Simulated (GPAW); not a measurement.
Write an ASE script for GPAW 26.7.0 that does the following.

| Item | Value |
| --- | --- |
| Task | relaxation of cell and atoms |
| Functional | PBEsol |
| Potentials or basis | PAW data sets generated in the run's folder for this functional |
| Cutoff | 600 eV |
| Basis | pw |
| k mesh | 5 × 5 × 4 |
| Occupations | fermi-dirac, width 0.05 eV |
| Spin | no spin polarisation |
| Target pressure | 5 GPa |
| Maxiter | 150 |
| Optimizer | BFGS |
| Fmax | 0.02 eV/Å |
| Max steps | 60 |
| Target pressure | 5 GPa |
| Convergence | density=1e-05 forces=0.0001 |

Crystal: CuSn (Sorosite).

```
Sn Cu
1.0
     4.19000    0.00000    0.00000
    -2.09500    3.62865    0.00000
     0.00000    0.00000    5.08600
Sn Cu
2 2
Direct
  0.66667 0.33333 0.75000
  0.33333 0.66667 0.25000
  0.00000 0.00000 0.50000
  0.00000 0.00000 0.00000
```

One way to write it, as run:

run.py

```python
from ase import Atoms
from ase.filters import FrechetCellFilter
from ase.io import write
from ase.optimize import BFGS
from ase.units import GPa
from gpaw import GPAW, PW, setup_paths

setup_paths.insert(0, '.')

atoms = Atoms(['Sn', 'Sn', 'Cu', 'Cu'],
              cell=[[4.19, 0.0, 0.0],
                    [-2.095, 3.6286464419, 0.0],
                    [0.0, 0.0, 5.086]],
              scaled_positions=[[0.6666666667, 0.3333333333, 0.75],
                                [0.3333333333, 0.6666666667, 0.25],
                                [0.0, 0.0, 0.5],
                                [0.0, 0.0, 0.0]],
              pbc=True)

calc = GPAW(mode=PW(600),
            xc='PBEsol',
            kpts={'size': (5, 5, 4), 'gamma': True},
            occupations={'name': 'fermi-dirac', 'width': 0.05},
            nbands=43,
            convergence={'density': 1e-05, 'forces': 0.0001},
            maxiter=150,
            txt='gpaw.txt')
atoms.calc = calc
opt = BFGS(FrechetCellFilter(atoms, scalar_pressure=5 * GPa), trajectory='relax.traj', logfile='-')
done = opt.run(fmax=0.02, steps=60)
calc.write('gs.gpw')
write('result.traj', atoms)
print('Converged:', done)
print('Cell:', atoms.cell.cellpar().round(4))
print('Volume:', round(atoms.get_volume(), 4))
print(atoms.get_scaled_positions().round(5))
```

Potentials or basis: PAW data sets generated in the run's folder for this functional, pw.

Launch:

```console
$ gpaw-setup -f PBEsol Cu Sn
$ OMP_NUM_THREADS=1 python run.py
```

It gave:

```
Relaxed volume                                         : 17.49 Å³/atom
Relaxed cell                                           : a = 4.018 Å, b = 4.018 Å, c = 5.005 Å, α = 90.00°, β = 90.00°, γ = 120.00°
Space group after relaxing (to 0.05 Å)                 : P6_3/mmc (No. 194)
Energy change on relaxing (the enthalpy is what falls) : -0.8 meV/atom
Ionic steps                                            : 9
Pressure after relaxing                                : 5.0 GPa
Band gap on the k mesh                                 : none (metal or under the smearing width)
```

Caveat: with these Cu and Au data sets, volumes or pressures lay over 1.5 % or 2 GPa off other programs in two to four cells of ten; the real-space grid changes only in steps as the cell moves.

Wall time 4.7 min on 1 thread of Arm Neoverse V2, on a shared host, peak memory 0.32 GiB.
